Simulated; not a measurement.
# MnS (F-43m): energies of magnetic orders, part 2 of 3

Which of a few magnetic orders of MnS (F-43m) is lowest at one geometry?

DFT PBE+U (U_eff = 3.9 eV on Mn 3d), scalar-relativistic, plane waves, PAW.

## Step 4: Coarse mesh, to find the state of the open shells

Input file input.yaml:

```yaml
crystal:
  lattice:
    - [-2.873125845, -2.873125845, 5.74625169]
    - [-5.74625169, -2.873125845, 2.873125845]
    - [-2.873125845, -5.74625169, 2.873125845]
  atoms:
    - { symbol: Mn, position: [0.0, 0.0, 0.0], spin: 5.0 }
    - { symbol: S, position: [0.625, -0.375, -0.375] }
    - { symbol: Mn, position: [0.5, 0.5, 0.5], spin: -5.0 }
    - { symbol: S, position: [1.125, 0.125, 0.125] }
basis:
  ecutwfc: 420
  ecutrho_ratio: 4
kpoints:
  mp_grid: { grid: [4, 4, 4] }
hamiltonian:
  xc: pbe
  hubbard: { sites: [{ species: Mn, l: d, u_eff: 3.9 }] }
scf:
  occupations: { method: gaussian, width: 0.05 }
output:
  forces: true
  stress: true
  eigenvalues: true
  populations: true
  hubbard: { sites: [{ species: Mn, l: d }] }
magnetization:
  spin_polarized: true
```

Launch:

```sh
$ dft run input.yaml --threads 4 --pin off --max-ram 10240MiB --backend cpu --events-out ev --progress --plain --runs-dir out
```

The log of the run:

```text
Warning: RAYON_NUM_THREADS=4 ignored (pool sized by the plan → 4); use --threads N
basis.fft_grid_basis auto: the FFT boxes are laid along the combinations [[1, 0, -1], [0, 1, -1], [0, 0, 1]] of the cell's own vectors, 4.063, 4.063 and 7.038 Å long. The dense box has 30×30×48 points. Along the cell's own vectors, as sized, it would have 48×48×48, 2.56 times as many. Of the 6 symmetry operations that the crystal satisfies within crystal.symmetry.tolerance (time reversal apart; of a slab, those that keep its plane) the dense box along the cell's own vectors carries 6, and the one as laid loses 4 of those. basis.fft_grid_basis: typed keeps the cell's own vectors: state it where this run's energies or levels are differenced outside the engine with another run's, or held beside a run that keeps those vectors.
Mn: projections on atomic orbitals take those of the free atom [Ne] 3s2 3p6 3d5 4s2, of charge +0.00 (hamiltonian.pseudopotentials.projection_atoms); the dataset's partial waves leave at most 9.0e-7 of an orbital's norm unspanned inside its sphere
S: projections on atomic orbitals take those of the free atom [Ne] 3s2 3p4, of charge +0.00 (hamiltonian.pseudopotentials.projection_atoms); the dataset's partial waves leave at most 1.6e-7 of an orbital's norm unspanned inside its sphere
Engine: dft, x86_64-unknown-linux-gnu
Pseudopotentials: kind: paw
Pseudopotential: Mn, paw, valence charge 15, recommended cutoff 420 eV (normal), Mn.paw
Pseudopotential: S, paw, valence charge 6, recommended cutoff 420 eV (normal), S.paw
Functional definition: PBE
  parameter kappa = 0.804
  parameter beta = 0.06672455060314922
  exchange = pbe_x(kappa = kappa, mu = beta*pi^2/3)
  correlation = pbe_c(beta = beta)
Crystal: 4 atoms, lattice volume = 94.869 Å³
Basis set: ecut = 420 eV, 1853 PW (Γ), FFT grids on a1−a3, a2−a3, a3, exchange–correlation on 60×60×96 points (8 copies of the dense FFT grid, shifted against one another)
Bands: 32, of which v1, the nominal top of the filled ones, is band 21 counted from 1 (20 counted from 0)
Symmetry: 6 space group operations
Space group: R3m (ITA 160), of the structure as read, at distance tolerance 4.6e-5 Å
Magnetic group: BNS 160.68 (UNI 1298), of the structure as read, at distance tolerance 4.6e-5 Å
k-points: 13 of 64 (time reversal used)
Non-local potential: Mn, projectors of the file, l = 0: 3, l = 1: 2, l = 2: 3, l = 3: 1
Non-local potential: S, projectors of the file, l = 0: 2, l = 1: 2, l = 2: 2
PAW form: soft (Blöchl's): semilocal exchange-correlation on the pseudo side does not see the compensation charge
PAW one-centre angular grid: Mn, 590 points (default); XC on 64 Gauss nodes
PAW one-centre angular grid: S, 110 points (default); XC on 64 Gauss nodes
Initial density: superposition of atomic densities (chi_scale 0.1, normalization cell, long waves kept (reshape's long-wave potential 0.00 eV rms))
Starting moments: Σ|m| = 10 μB on 2 of 4 sites
Starting magnetic order: antiferromagnet; a translation exchanges its spin sublattices: spin-degenerate at every k-point
Initial wavefunctions: pseudopotential atomic-orbital guess
Functional: x = pbe(κ = 0.804, μ = 0.2195149727645171), c = pbe(β = 0.06672455060314922)
SCF iter   1: F=—  HF=-9602.594374 eV  |F-HF|=—  |Δ(HF+E_count)|=         —  Δρ=3.74e-2 (↑3.74e-2 ↓3.74e-2)  dr2=4.06e0  dr2_m=1.28e-1  M=0.000 μB ∫|m|=9.631 μB  β_m=1.00  ethr=3.10e-3  ⟨swp⟩=6.1  Hψ=1725  notcnv=0
preconditioner: auto → Resta (q_TF=auto, 2.382 Å⁻¹)  ε∞=5.0  [insulator: Δε(μ)=2.210 eV  Ē_g=9.778 eV  σ=0.050 eV  W_gap=1.00  n_scr=22 (ndim 8)  ℏωp=19.4 eV  f_vac=0.002  D(μ)=0.00/eV (n_scr^D=0)  ε∞_Penn≈5.0]
spin=Collinear: Resta preconditioning applied to the charge; magnetization (m = ρ↑ − ρ↓) channel mixes plain (no charge-response kernel on spin).
SCF iter   2: F=—  HF=-9602.666193 eV  |F-HF|=—  |Δ(HF+E_count)|=   7.18e-2  Δρ=1.58e-2 (↑1.58e-2 ↓1.58e-2)  dr2=9.51e-1  dr2_m=1.88e-2  M=0.000 μB ∫|m|=9.701 μB  β_m=1.00  ethr=3.10e-3  ⟨swp⟩=2.8  Hψ=828  notcnv=0  defer=62
SCF iter   3: F=—  HF=-9602.519434 eV  |F-HF|=—  |Δ(HF+E_count)|=   1.47e-1  Δρ=6.90e-3 (↑6.90e-3 ↓6.90e-3)  dr2=1.92e-1  dr2_m=5.82e-3  M=0.000 μB ∫|m|=9.754 μB  β_m=1.00  ethr=2.26e-3  ⟨swp⟩=2.2  Hψ=747  notcnv=0  defer=57
SCF iter   4: F=—  HF=-9602.523829 eV  |F-HF|=—  |Δ(HF+E_count)|=   4.39e-3  Δρ=2.61e-3 (↑2.61e-3 ↓2.61e-3)  dr2=1.48e-2  dr2_m=1.23e-3  M=0.000 μB ∫|m|=9.787 μB  β_m=1.00  ethr=4.58e-4  ⟨swp⟩=2.2  Hψ=599  notcnv=0  defer=57
SCF iter   5: F=—  HF=-9602.538244 eV  |F-HF|=—  |Δ(HF+E_count)|=   1.44e-2  Δρ=1.33e-3 (↑1.33e-3 ↓1.33e-3)  dr2=4.74e-3  dr2_m=8.75e-5  M=0.000 μB ∫|m|=9.793 μB  β_m=1.00  ethr=3.52e-5  ⟨swp⟩=2.0  Hψ=653  notcnv=0  defer=57
SCF iter   6: F=—  HF=-9602.542861 eV  |F-HF|=—  |Δ(HF+E_count)|=   4.62e-3  Δρ=5.07e-4 (↑5.07e-4 ↓5.07e-4)  dr2=4.65e-4  dr2_m=1.55e-5  M=0.000 μB ∫|m|=9.793 μB  β_m=1.00  ethr=1.13e-5  ⟨swp⟩=2.0  Hψ=599  notcnv=0  defer=57
SCF iter   7: F=—  HF=-9602.543816 eV  |F-HF|=—  |Δ(HF+E_count)|=   9.55e-4  Δρ=3.19e-4 (↑3.19e-4 ↓3.19e-4)  dr2=1.38e-4  dr2_m=3.79e-5  M=0.000 μB ∫|m|=9.791 μB  β_m=0.30  ethr=1.11e-6  ⟨swp⟩=2.0  Hψ=623  notcnv=0  defer=57
Mixer restart at iter 7: flushing history
spin-set hold released at iteration 7 (site moments contracting): the magnetisation degrees of freedom join the quasi-Newton model from the next iteration; the mixer history was flushed
SCF iter   8: F=—  HF=-9602.544009 eV  |F-HF|=—  |Δ(HF+E_count)|=   1.93e-4  Δρ=3.16e-4 (↑3.16e-4 ↓3.16e-4)  dr2=9.47e-5  dr2_m=5.38e-5  M=0.000 μB ∫|m|=9.789 μB  β_m=0.65  ethr=3.29e-7  ⟨swp⟩=2.0  Hψ=604  notcnv=0  defer=57
SCF iter   9: F=—  HF=-9602.544662 eV  |F-HF|=—  |Δ(HF+E_count)|=   6.54e-4  Δρ=2.19e-4 (↑2.19e-4 ↓2.19e-4)  dr2=1.71e-5  dr2_m=3.59e-5  M=0.000 μB ∫|m|=9.783 μB  β_m=0.79  ethr=2.25e-7  ⟨swp⟩=2.0  Hψ=698  notcnv=0  defer=57
SCF iter  10: F=—  HF=-9602.544684 eV  |F-HF|=—  |Δ(HF+E_count)|=   2.15e-5  Δρ=7.00e-5 (↑7.00e-5 ↓7.00e-5)  dr2=1.69e-5  dr2_m=1.61e-7  M=0.000 μB ∫|m|=9.783 μB  β_m=0.74  ethr=4.06e-8  ⟨swp⟩=2.0  Hψ=631  notcnv=0  defer=57
SCF iter  11: F=—  HF=-9602.544684 eV  |F-HF|=—  |Δ(HF+E_count)|=   9.22e-8  Δρ=2.55e-5 (↑2.55e-5 ↓2.55e-5)  dr2=1.53e-6  dr2_m=1.86e-7  M=0.000 μB ∫|m|=9.783 μB  β_m=0.87  ethr=4.03e-8  ⟨swp⟩=2.0  Hψ=606  notcnv=0  defer=57
SCF iter  12: F=—  HF=-9602.544686 eV  |F-HF|=—  |Δ(HF+E_count)|=   2.27e-6  Δρ=6.17e-6 (↑6.17e-6 ↓6.17e-6)  dr2=2.51e-7  dr2_m=3.83e-10  M=0.000 μB ∫|m|=9.783 μB  β_m=0.93  ethr=3.65e-9  ⟨swp⟩=2.0  Hψ=505  notcnv=0  defer=57
SCF iter  13: F=-9602.544687 eV  HF=-9602.544687 eV  |F-HF|=7.25e-9  |Δ(HF+E_count)|=   6.31e-7  Δρ=1.60e-6 (↑1.60e-6 ↓1.60e-6)  dr2=1.05e-8  dr2_m=1.08e-10  M=0.000 μB ∫|m|=9.783 μB  ethr=2.38e-10  ⟨swp⟩=9.8  Hψ=2162  notcnv=0
SCF 1 converged in 13 iterations: F = -9602.544687 eV  dr2 = 1.05e-8
SCF converged after 13 iterations
Magnetization: 0.0000 μB (21.0000 up, 21.0000 down)
Absolute magnetization: 9.7831 μB (∫|ρ↑−ρ↓|, with the PAW one-centre terms)
Spin contamination: 4.9751 ħ² per cell (⟨S²⟩ above its minimum at these occupations)
Per-site moments (μB) at R_I (Å): [(4.377166177140436, 1.0263824876413479), (0.01857715549789003, 1.0263824876413479), (-4.377166177140436, 1.026382487641348), (-0.018577155497890716, 1.026382487641348)]
Free energy (F): -9602.544687 eV
Harris-Foulkes:  -9602.544687 eV  (|F-HF|=7.25e-9)
Internal energy: -9602.544687 eV  (E = F + TS)
E sigma→0 (E₀):  -9602.544687 eV
Fermi energy:    6.657018 eV
--- Per-component energies (eV) ---
  E_band       = -771.611522
  E_kinetic    = 805.382995
  E_local      = -5725.337055  (includes V_loc(G=0)·N_el)
  E_nonlocal   = 560.906861
  E_hartree    = 2343.248400
  E_xc         = -414.284544
  E_vxc        = -455.883740  (∫ρ·V_xc dr)
  E_hubbard    = 1.086432  (on-site DFT+U / exact-exchange correction)
  E_vhub       = -18.269134  (the Hubbard potential's part of the band-sum identity)
  E_paw        = -3813.115727  (= ΣΔE_a)
  E_vpaw       = -624.900588  (= ΣTr[D̂ρ^β])
  E_aug_tail   = -0.000016  (compensation charges beyond the density's cutoff)
  E_ewald      = -3360.432032
  E_smearing   = -0.000000  (= −TS)
  E_closure    = -0.000000  (closes the sum)
  Σ components = -9602.544687   (vs F -9602.544687, Δ=0.00e0)
--- Forces (eV/Å), atoms counted from 1 ---
  atom   1  Mn    -0.04758595    -0.04758595     0.04758595
  atom   2  S      0.04758520     0.04758520    -0.04758520
  atom   3  Mn    -0.04758595    -0.04758595     0.04758595
  atom   4  S      0.04758520     0.04758520    -0.04758520
  max |Σ_I F_I| component: 1.50e-6 eV/Å
--- Stress (GPa, compression-positive) ---
       -1.051080      -0.463979       0.463979
       -0.463979      -1.051080       0.463979
        0.463979       0.463979      -1.051080
  P = ⅓ Tr σ = -1.0511 GPa (-10.511 kbar)
--- Band table (eV; the first three rows and the last of 26) ---
[... 4 lines left out ...]
Occupation matrices written to <dir>
--- Löwdin populations: 4 sites ---
  site symbol       q [e]    m [muB]
     0     Mn     13.8407     4.7499
     1      S      7.0153     0.0650
     2     Mn     13.8407    -4.7499
     3      S      7.0153    -0.0650
  spilling = 0.006858 (of n_electrons = 42.000000)
--- Occupation matrices: 2 shells (run DFT+U table (all-electron-ortho-atomic); ε = 4.33e-4) ---
  Mn0 d_3D: site group Td (-43m); on the run's cell C3v (3m)
  Mn0 d_3D up     Tr n = 4.9727  λ = 0.992 0.994 0.994 0.997 0.997  [xz 0.33 (T2 1.00) T2(1.00)/A1(1.00) | 2× xz 0.33 (T2 1.00) T2(1.00)/E(1.00) | 2× z2 0.50 (E 1.00) E(1.00)/E(1.00)]
  Mn0 d_3D dn     Tr n = 0.2688  λ = 0.025 0.025 0.071 0.071 0.078  [2× z2 0.50 (E 1.00) E(1.00)/E(1.00) | 2× xz 0.33 (T2 1.00) T2(1.00)/E(1.00) | xz 0.33 (T2 1.00) T2(1.00)/A1(1.00)]
  Mn2 d_3D: site group Td (-43m); on the run's cell C3v (3m)
  Mn2 d_3D up     Tr n = 0.2688  λ = 0.025 0.025 0.071 0.071 0.078  [2× z2 0.50 (E 1.00) E(1.00)/E(1.00) | 2× xz 0.33 (T2 1.00) T2(1.00)/E(1.00) | xz 0.33 (T2 1.00) T2(1.00)/A1(1.00)]
  Mn2 d_3D dn     Tr n = 4.9727  λ = 0.992 0.994 0.994 0.997 0.997  [xz 0.33 (T2 1.00) T2(1.00)/A1(1.00) | 2× xz 0.33 (T2 1.00) T2(1.00)/E(1.00) | 2× z2 0.50 (E 1.00) E(1.00)/E(1.00)]
  Tr n, λ and their labels are of the run-group-symmetrised matrices; stabiliser: 12 of 24 elements of G0×{1,Θ} (closed), max defect 2.0e-15 at τ = 9.2e-5
```

Wall time 2.3 s (4 threads of Intel Xeon Platinum 8223CL at 3.00GHz (Skylake/Cascade Lake), shared host); peak memory 0.48 GiB.

In short: volume 23.717 Å³/atom, pressure -1.05 GPa, gap on the mesh 2.10 eV, moments in the atoms' spheres Mn 4.38, -4.38 μB.

## Step 5: Antiferromagnetic, propagation vector (1/2, 1/2, 1/2)

input.yaml, as its differences from that of step 4:

```diff
@@ -14,3 +14,3 @@
 kpoints:
-  mp_grid: { grid: [4, 4, 4] }
+  mp_grid: { grid: [8, 8, 8] }
 hamiltonian:
@@ -20,2 +20,3 @@
   occupations: { method: gaussian, width: 0.05 }
+  lower_state_search: "off"
 output:
@@ -28 +29,7 @@
   spin_polarized: true
+checkpoint:
+  read: start.run
+  write: ck
+  compress: false
+  write_wavefunctions: false
+  write_every: 100000
```

start.run holds the state that an earlier run reached from these same starting moments.

Launch:

```sh
$ dft run input.yaml --threads 4 --pin off --max-ram 10240MiB --backend cpu --events-out ev --progress --plain --runs-dir out
```

The log of the run:

```text
Warning: RAYON_NUM_THREADS=4 ignored (pool sized by the plan → 4); use --threads N
basis.fft_grid_basis auto: the FFT boxes are laid along the combinations [[1, 0, -1], [0, 1, -1], [0, 0, 1]] of the cell's own vectors, 4.063, 4.063 and 7.038 Å long. The dense box has 30×30×48 points. Along the cell's own vectors, as sized, it would have 48×48×48, 2.56 times as many. Of the 6 symmetry operations that the crystal satisfies within crystal.symmetry.tolerance (time reversal apart; of a slab, those that keep its plane) the dense box along the cell's own vectors carries 6, and the one as laid loses 4 of those. basis.fft_grid_basis: typed keeps the cell's own vectors: state it where this run's energies or levels are differenced outside the engine with another run's, or held beside a run that keeps those vectors.
Mn: projections on atomic orbitals take those of the free atom [Ne] 3s2 3p6 3d5 4s2, of charge +0.00 (hamiltonian.pseudopotentials.projection_atoms); the dataset's partial waves leave at most 9.0e-7 of an orbital's norm unspanned inside its sphere
S: projections on atomic orbitals take those of the free atom [Ne] 3s2 3p4, of charge +0.00 (hamiltonian.pseudopotentials.projection_atoms); the dataset's partial waves leave at most 1.6e-7 of an orbital's norm unspanned inside its sphere
[... 9 set-up lines as earlier in the session ...]
Crystal: 4 atoms, lattice volume = 94.869 Å³
Basis set: ecut = 420 eV, 1853 PW (Γ), FFT grids on a1−a3, a2−a3, a3, exchange–correlation on 60×60×96 points (8 copies of the dense FFT grid, shifted against one another)
Bands: 32, of which v1, the nominal top of the filled ones, is band 21 counted from 1 (20 counted from 0)
[... 2 set-up lines as earlier in the session ...]
Magnetic group: BNS 160.68 (UNI 1298), of the structure as read, at distance tolerance 4.6e-5 Å
k-points: 65 of 512 (time reversal used)
[... 6 set-up lines as earlier in the session ...]
Stability of the state it starts from, as read at its close in the collinear treatment: not read negative (Ritz values of 1 − χ₀K, real part plus size of imaginary part, from 0.92 to 0.95, by its mixing steps under the symmetry group of the SCF that read it); its run was given moments
Starting moments: Σ|m| = 10 μB on 2 of 4 sites; this step starts from the density that it was given
[... 2 set-up lines as earlier in the session ...]
the translation (0.5, 0.5, 0.5) carries every atom to within crystal.symmetry.tolerance of an atom of its element with the starting moment reversed, but both spin channels are solved: the run starts from a saved state that isn't shown to keep it, or this solve from the single point that its walk made first
iter 1 solved again at ethr=2.12e-7 eV; its pass at ethr=3.10e-3 eV (dr2=8.90e-5 eV) is discarded
SCF iter   1: F=—  HF=-9602.560562 eV  |F-HF|=—  |Δ(HF+E_count)|=         —  Δρ=1.63e-4 (↑1.63e-4 ↓1.63e-4)  dr2=8.12e-5  dr2_m=9.64e-6  M=0.000 μB ∫|m|=9.788 μB  β_m=0.30  ethr=2.12e-7  ⟨swp⟩=3.0  Hψ=27028  notcnv=0
preconditioner: auto → Resta (q_TF=auto, 2.382 Å⁻¹)  ε∞=5.0  [insulator: Δε(μ)=2.103 eV  Ē_g=9.767 eV  σ=0.050 eV  W_gap=1.00  n_scr=22 (ndim 8)  ℏωp=19.4 eV  f_vac=0.060  D(μ)=0.00/eV (n_scr^D=0)  ε∞_Penn≈5.0]
spin=Collinear: Resta preconditioning applied to the charge; magnetization (m = ρ↑ − ρ↓) channel mixes plain (no charge-response kernel on spin).
SCF iter   2: F=—  HF=-9602.560558 eV  |F-HF|=—  |Δ(HF+E_count)|=   3.50e-6  Δρ=1.18e-4 (↑1.18e-4 ↓1.18e-4)  dr2=3.76e-5  dr2_m=5.73e-6  M=0.000 μB ∫|m|=9.788 μB  β_m=0.63  ethr=1.93e-7  ⟨swp⟩=1.0  Hψ=4160  notcnv=0
SCF iter   3: F=—  HF=-9602.560564 eV  |F-HF|=—  |Δ(HF+E_count)|=   5.65e-6  Δρ=2.49e-5 (↑2.49e-5 ↓2.48e-5)  dr2=1.58e-6  dr2_m=2.85e-7  M=0.000 μB ∫|m|=9.789 μB  β_m=0.82  ethr=8.94e-8  ⟨swp⟩=2.0  Hψ=5746  notcnv=0
SCF iter   4: F=—  HF=-9602.560565 eV  |F-HF|=—  |Δ(HF+E_count)|=   1.47e-6  Δρ=8.44e-6 (↑8.44e-6 ↓8.40e-6)  dr2=2.55e-7  dr2_m=1.03e-8  M=0.000 μB ∫|m|=9.789 μB  β_m=0.77  ethr=3.76e-9  ⟨swp⟩=2.0  Hψ=5850  notcnv=0
SCF iter   5: F=-9602.560565 eV  HF=-9602.560565 eV  |F-HF|=4.60e-8  |Δ(HF+E_count)|=   8.20e-8  Δρ=4.75e-6 (↑4.75e-6 ↓4.71e-6)  dr2=5.74e-8  dr2_m=2.80e-9  M=0.000 μB ∫|m|=9.789 μB  ethr=2.38e-10  ⟨swp⟩=5.1  Hψ=17516  notcnv=0
SCF 1 converged in 5 iterations: F = -9602.560565 eV  dr2 = 5.74e-8
SCF converged after 5 iterations
Magnetization: 0.0000 μB (21.0000 up, 21.0000 down)
Absolute magnetization: 9.7895 μB (∫|ρ↑−ρ↓|, with the PAW one-centre terms)
Spin contamination: 4.9761 ħ² per cell (⟨S²⟩ above its minimum at these occupations)
Per-site moments (μB) at R_I (Å): [(4.378122676846324, 1.0263824876413479), (0.015407553977567828, 1.0263824876413479), (-4.378122625977009, 1.026382487641348), (-0.015407508007196511, 1.026382487641348)]
Free energy (F): -9602.560565 eV
Harris-Foulkes:  -9602.560565 eV  (|F-HF|=4.60e-8)
Internal energy: -9602.560565 eV  (E = F + TS)
E sigma→0 (E₀):  -9602.560565 eV
Fermi energy:    6.653624 eV
--- Per-component energies (eV) ---
  E_band       = -771.803557
  E_kinetic    = 805.250950
  E_local      = -5725.064143  (includes V_loc(G=0)·N_el)
  E_nonlocal   = 560.901234
  E_hartree    = 2343.044451
  E_xc         = -414.263779
  E_vxc        = -455.857548  (∫ρ·V_xc dr)
  E_hubbard    = 1.084599  (on-site DFT+U / exact-exchange correction)
  E_vhub       = -18.269018  (the Hubbard potential's part of the band-sum identity)
  E_paw        = -3813.081830  (= ΣΔE_a)
  E_vpaw       = -624.844269  (= ΣTr[D̂ρ^β])
  E_aug_tail   = -0.000016  (compensation charges beyond the density's cutoff)
  E_ewald      = -3360.432032
  E_smearing   = -0.000000  (= −TS)
  E_closure    = 0.000000  (closes the sum)
  Σ components = -9602.560565   (vs F -9602.560565, Δ=0.00e0)
--- Forces (eV/Å), atoms counted from 1 ---
  atom   1  Mn    -0.04327629    -0.04327629     0.04327629
  atom   2  S      0.04330392     0.04330392    -0.04330392
  atom   3  Mn    -0.04327597    -0.04327597     0.04327597
  atom   4  S      0.04330402     0.04330402    -0.04330402
  max |Σ_I F_I| component: 5.57e-5 eV/Å
--- Stress (GPa, compression-positive) ---
       -1.087349      -0.423989       0.423989
       -0.423989      -1.087349       0.423989
        0.423989       0.423989      -1.087349
  P = ⅓ Tr σ = -1.0873 GPa (-10.873 kbar)
--- Band table (eV; the first three rows and the last of 130) ---
  k-point 0 ↑: bands = ["-75.8232", "-70.9002", "-44.5606", "-44.5606", "-44.5520", "-39.7303", "-39.7253", "-39.7253", "-6.6793", "-6.1233", "0.4781", "0.4781", "0.8170", "1.1590", "1.1590", "1.5850", "3.9600", "3.9600", "4.9990", "5.6018", "5.6018", "7.7039", "9.1810", "9.1810", "9.4990", "10.1966", "10.1966", "10.3156", "12.5862", "12.5862", "12.7111", "13.4581"]
  k-point 1 ↑: bands = ["-75.8232", "-70.9002", "-44.5608", "-44.5607", "-44.5520", "-39.7303", "-39.7257", "-39.7254", "-6.6114", "-6.0926", "0.4778", "0.5252", "0.8329", "1.1147", "1.1582", "1.7416", "3.6676", "3.9322", "4.8379", "5.0479", "5.4317", "8.3240", "9.0725", "9.1920", "9.5533", "10.0965", "10.1048", "10.6629", "12.2461", "12.6807", "12.8798", "13.0618"]
  k-point 2 ↑: bands = ["-75.8232", "-70.9002", "-44.5614", "-44.5608", "-44.5520", "-39.7302", "-39.7265", "-39.7256", "-6.4344", "-6.0233", "0.4965", "0.6360", "0.8845", "1.0605", "1.1718", "2.0870", "3.0993", "3.8584", "3.8655", "4.7067", "5.0487", "8.8442", "9.1602", "9.2259", "9.6094", "9.8205", "9.9027", "11.2748", "11.9227", "12.4695", "13.3828", "13.5271"]
  k-point 64 ↓: bands = ["-75.8232", "-70.9002", "-44.5606", "-44.5606", "-44.5520", "-39.7303", "-39.7253", "-39.7253", "-6.4623", "-6.3661", "0.4779", "0.4779", "0.5174", "1.1645", "1.1645", "2.4115", "3.9444", "3.9444", "4.1054", "5.5930", "5.5930", "8.9314", "9.2069", "9.2069", "9.3675", "9.9329", "10.1476", "10.1476", "12.5061", "12.7259", "12.8145", "12.8145"]
Occupation matrices written to <dir>
--- Löwdin populations: 4 sites ---
  site symbol       q [e]    m [muB]
     0     Mn     13.8411     4.7516
     1      S      7.0139     0.0616
     2     Mn     13.8411    -4.7516
     3      S      7.0139    -0.0616
  spilling = 0.006907 (of n_electrons = 42.000000)
--- Occupation matrices: 2 shells (run DFT+U table (all-electron-ortho-atomic); ε = 2.00e-2, under-converged) ---
  Mn0 d_3D: site group Td (-43m); on the run's cell C3v (3m)
  Mn0 d_3D up     Tr n = 4.9725  λ = 0.992 0.993 0.993 0.997 0.997  [5× z2 0.20 (T2 0.60) T2(0.60)/E(0.80)]
  Mn0 d_3D dn     Tr n = 0.2681  λ = 0.024 0.024 0.070 0.070 0.079  [2× z2 0.50 (E 1.00) E(1.00)/E(1.00) | 3× xz 0.33 (T2 1.00) T2(1.00)/E(0.67)]
  Mn2 d_3D: site group Td (-43m); on the run's cell C3v (3m)
  Mn2 d_3D up     Tr n = 0.2681  λ = 0.024 0.024 0.070 0.070 0.079  [2× z2 0.50 (E 1.00) E(1.00)/E(1.00) | 3× xz 0.33 (T2 1.00) T2(1.00)/E(0.67)]
  Mn2 d_3D dn     Tr n = 4.9725  λ = 0.992 0.993 0.993 0.997 0.997  [5× z2 0.20 (T2 0.60) T2(0.60)/E(0.80)]
  Tr n, λ and their labels are of the run-group-symmetrised matrices; stabiliser: 12 of 24 elements of G0×{1,Θ} (closed), max defect 5.3e-8 at τ = 6.5e-3
```

Wall time 7.6 s (4 threads of Intel Xeon Platinum 8223CL at 3.00GHz (Skylake/Cascade Lake), shared host); peak memory 0.71 GiB.

Read off: volume 23.717 Å³/atom, pressure -1.09 GPa, mesh gap 2.10 eV, moments in the atoms' spheres Mn 4.38, -4.38 μB.

In this order, neighbours among magnetic atoms: 6 of 12 parallel, 0 of 6 parallel (shell by shell, nearest first).

## Step 6: Comparison

Orders of one name are numbered as they were run above.

```csv
order,above the lowest (meV/atom),largest moment (μB),pressure (GPa),gap on the mesh (eV),order kept
ferromagnetic,34.6,4.42,0.0,1.19,yes
"antiferromagnetic, propagation vector (1, 0, 0)",0.0,4.37,-1.4,2.57,yes
"antiferromagnetic, propagation vector (1/2, 1/2, 1/2)",7.9,4.38,-1.1,2.10,yes
```

The first row is the run of the earlier session that started with parallel moments (-2400.6134 eV/atom).

The work goes on in this order: antiferromagnetic, propagation vector (1, 0, 0), the lowest.

(Continued in part 3 of 3.)
